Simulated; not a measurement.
Program: an electronic-structure code.

Input file:

```yaml
crystal:
  lattice:
    - [0.0, 4.322, 4.322]
    - [4.322, 0.0, 4.322]
    - [4.322, 4.322, 0.0]
  atoms:
    - { symbol: Mg, position: [-0.03864992, 0.01418082, 0.02786597] }
    - { symbol: O, position: [0.24274663, 0.26502774, 0.24961683] }
    - { symbol: Mg, position: [0.15561775, -0.06254116, 0.43846991] }
    - { symbol: O, position: [0.18428792, 0.28562727, 0.78525619] }
    - { symbol: Mg, position: [-0.00442402, 0.50895198, 0.0094548] }
    - { symbol: O, position: [0.30199502, 0.72848602, 0.22921336] }
    - { symbol: Mg, position: [-0.03876106, 0.52781759, 0.51465354] }
    - { symbol: O, position: [0.24263233, 0.74950509, 0.76580478] }
    - { symbol: Mg, position: [0.52423893, -0.00017827, -0.01377773] }
    - { symbol: O, position: [0.74340083, 0.29898677, 0.21439009] }
    - { symbol: Mg, position: [0.33121894, 0.07630256, 0.5762332] }
    - { symbol: O, position: [0.73218701, 0.2692506, 0.76938417] }
    - { symbol: Mg, position: [0.49024441, 0.50496411, 0.0053117] }
    - { symbol: O, position: [0.75290395, 0.74486416, 0.24563896] }
    - { symbol: Mg, position: [0.52437109, 0.48540867, 0.50017982] }
    - { symbol: O, position: [0.74304282, 0.71446658, 0.79981156] }
    - { symbol: Si, position: [0.74348488, 0.00680119, 0.50726206] }
basis:
  ecutwfc: 420.0
kpoints:
  mp_grid: { grid: [2, 2, 2] }
hamiltonian:
  xc: lda
  pseudopotentials: { kind: paw, paw: { folder: soft_1 } }
scf:
  occupations: { method: gaussian, width: 0.02 }
  lower_state_search: "off"
  max_iter: 65
neb:
  images: 3
  f_tol: 0.05
  max_iterations: 8
  order_check: false
  final_atoms:
    - { symbol: Mg, position: [0.0626596, 0.03081539, -0.15545148] }
    - { symbol: O, position: [0.25508124, 0.242795, 0.24671757] }
    - { symbol: Mg, position: [-0.0002385, 0.01012586, 0.47599781] }
    - { symbol: O, position: [0.25108724, 0.25713541, 0.75694602] }
    - { symbol: Mg, position: [-0.01431159, 0.50267668, 0.03931669] }
    - { symbol: O, position: [0.28520704, 0.75727319, 0.25701711] }
    - { symbol: Mg, position: [-0.07617354, 0.48348997, 0.66957203] }
    - { symbol: O, position: [0.27297494, 0.75896797, 0.69849002] }
    - { symbol: Mg, position: [0.49102753, 0.01378053, 0.00431973] }
    - { symbol: O, position: [0.7304128, 0.27164924, 0.26718955] }
    - { symbol: Mg, position: [0.51336921, 0.0118566, 0.47467162] }
    - { symbol: O, position: [0.73545505, 0.25716589, 0.75696475] }
    - { symbol: Mg, position: [0.47159338, 0.50439193, 0.03796256] }
    - { symbol: O, position: [0.70023717, 0.75724734, 0.25703826] }
    - { symbol: Mg, position: [0.49492045, 0.50064849, 0.50964272] }
    - { symbol: O, position: [0.71624152, 0.75533655, 0.81562904] }
    - { symbol: Si, position: [0.99185426, -0.24280629, 0.25707362] }
  spring: -5.0
```

Launched with:

```bash
$ dft run input.yaml --threads 1 --pin off --max-ram 3072MiB --backend cpu --events-out ev --progress --plain --runs-dir out
```

What does the program answer?

The program refused the input.

```
Error: invalid value for `neb.spring`: must be finite and > 0; got -5 eV/Å²
```

Time and hardware: a run of the LDA path search behind this (17 atoms in its input) lasted 0.02 s of wall time on one thread of Arm Neoverse V1. The host was shared with other jobs. The program was a development build.
